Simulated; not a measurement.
# Li3MnCoNiO6: relaxation, part 3 of 3

The task, for Li3MnCoNiO6: relax the crystal.

DFT PBE+U+D3(BJ), scalar-relativistic, plane waves, PAW.

**5. A further run, with the input changed**

The input, input.yaml:

```yaml
crystal:
  lattice:
    - [2.4914269707, -4.313879554, -0.0091440496]
    - [2.4914269707, 4.313879554, -0.0091440496]
    - [-1.6527395465, 0.0, 4.7210000475]
  atoms:
    - { symbol: li, position: [0.8345623631, 0.1654376369, 0.5] }
    - { symbol: Li, position: [0.496148147, 0.503851853, 0.5] }
    - { symbol: Li, position: [0.1672587035, 0.8327412965, 0.5] }
    - { symbol: Mn, position: [0.6668788668, 0.3331211332, 0.0], spin: 3.02 }
    - { symbol: Co, position: [0.3334705429, 0.6665294571, 0.0] }
    - { symbol: Ni, position: [0.0003305606, 0.9996694394, 0.0], spin: -1.83 }
    - { symbol: O, position: [0.7246009824, 0.7221578214, 0.2300461344] }
    - { symbol: O, position: [0.4303700813, 0.0773018805, 0.2263371856] }
    - { symbol: O, position: [0.0739560259, 0.4281155716, 0.2268630389] }
    - { symbol: O, position: [0.9226981195, 0.5696299187, 0.7736628144] }
    - { symbol: O, position: [0.5718844284, 0.9260439741, 0.7731369611] }
    - { symbol: O, position: [0.2778421786, 0.2753990176, 0.7699538656] }
basis:
  ecutwfc: 420
kpoints:
  mp_grid: { grid: [6, 6, 6] }
hamiltonian:
  xc: pbe
  dispersion: d3bj
  hubbard:
    sites:
      - { species: Mn, l: d, u_eff: 3.9 }
      - { species: Co, l: d, u_eff: 3.32 }
      - { species: Ni, l: d, u_eff: 6.2 }
scf:
  occupations: { method: gaussian, width: 0.02 }
  max_iter: 50
output:
  forces: true
  eigenvalues: true
  stress: true
magnetization:
  spin_polarized: true
```

Started as:

```console
dft run input.yaml --threads 2 --pin off --max-ram 5120MiB --backend cpu --events-out ev --progress --plain --runs-dir out
```

Log:

```text
Error: YAML parse error: error: line 7 column 17: `li` is not an element symbol (H … Og, case-exact)
 --> <input>:7:17
  |
5 |     - [-1.6527395465, 0.0, 4.7210000475]
6 |   atoms:
7 |     - { symbol: li, position: [0.8345623631, 0.1654376369, 0.5] }
  |                 ^ `li` is not an element symbol (H … Og, case-exact)
8 |     - { symbol: Li, position: [0.496148147, 0.503851853, 0.5] }
9 |     - { symbol: Li, position: [0.1672587035, 0.8327412965, 0.5] }
  |
```

It took 0.02 s on 2 threads of Arm Neoverse V1, shared host; peak memory 0.02 GiB.

**6. What went wrong**

The run ended at the input check. The line that matters: «line 7 column 17: `li` is not an element symbol (H … Og, case-exact)»

The element symbol can't be resolved, so no basis or potential can be found for that atom.

The cure: write the element's symbol correctly.

**7. Outcome**

The summary covers parts 1 to 3. Changes of volume or cell count from the first structure of part 1.

```
                                              quantity                                                                       value
                           relaxed cell (conventional)  a = 4.983 Å, b = 8.628 Å, c = 5.002 Å, α = 90.00°, β = 109.50°, γ = 90.00°
                                  space group (0.01 Å)                                                                  C2 (No. 5)
                                                volume                                                                8.45 Å³/atom
                                          total moment                                                                1.00 μB/cell
step 5, run with an altered structure (against step 4)                                                                     refused
```

In words: The cell shrank by 6.3 % in volume on relaxing. The magnetic state reached may not be the lowest one.
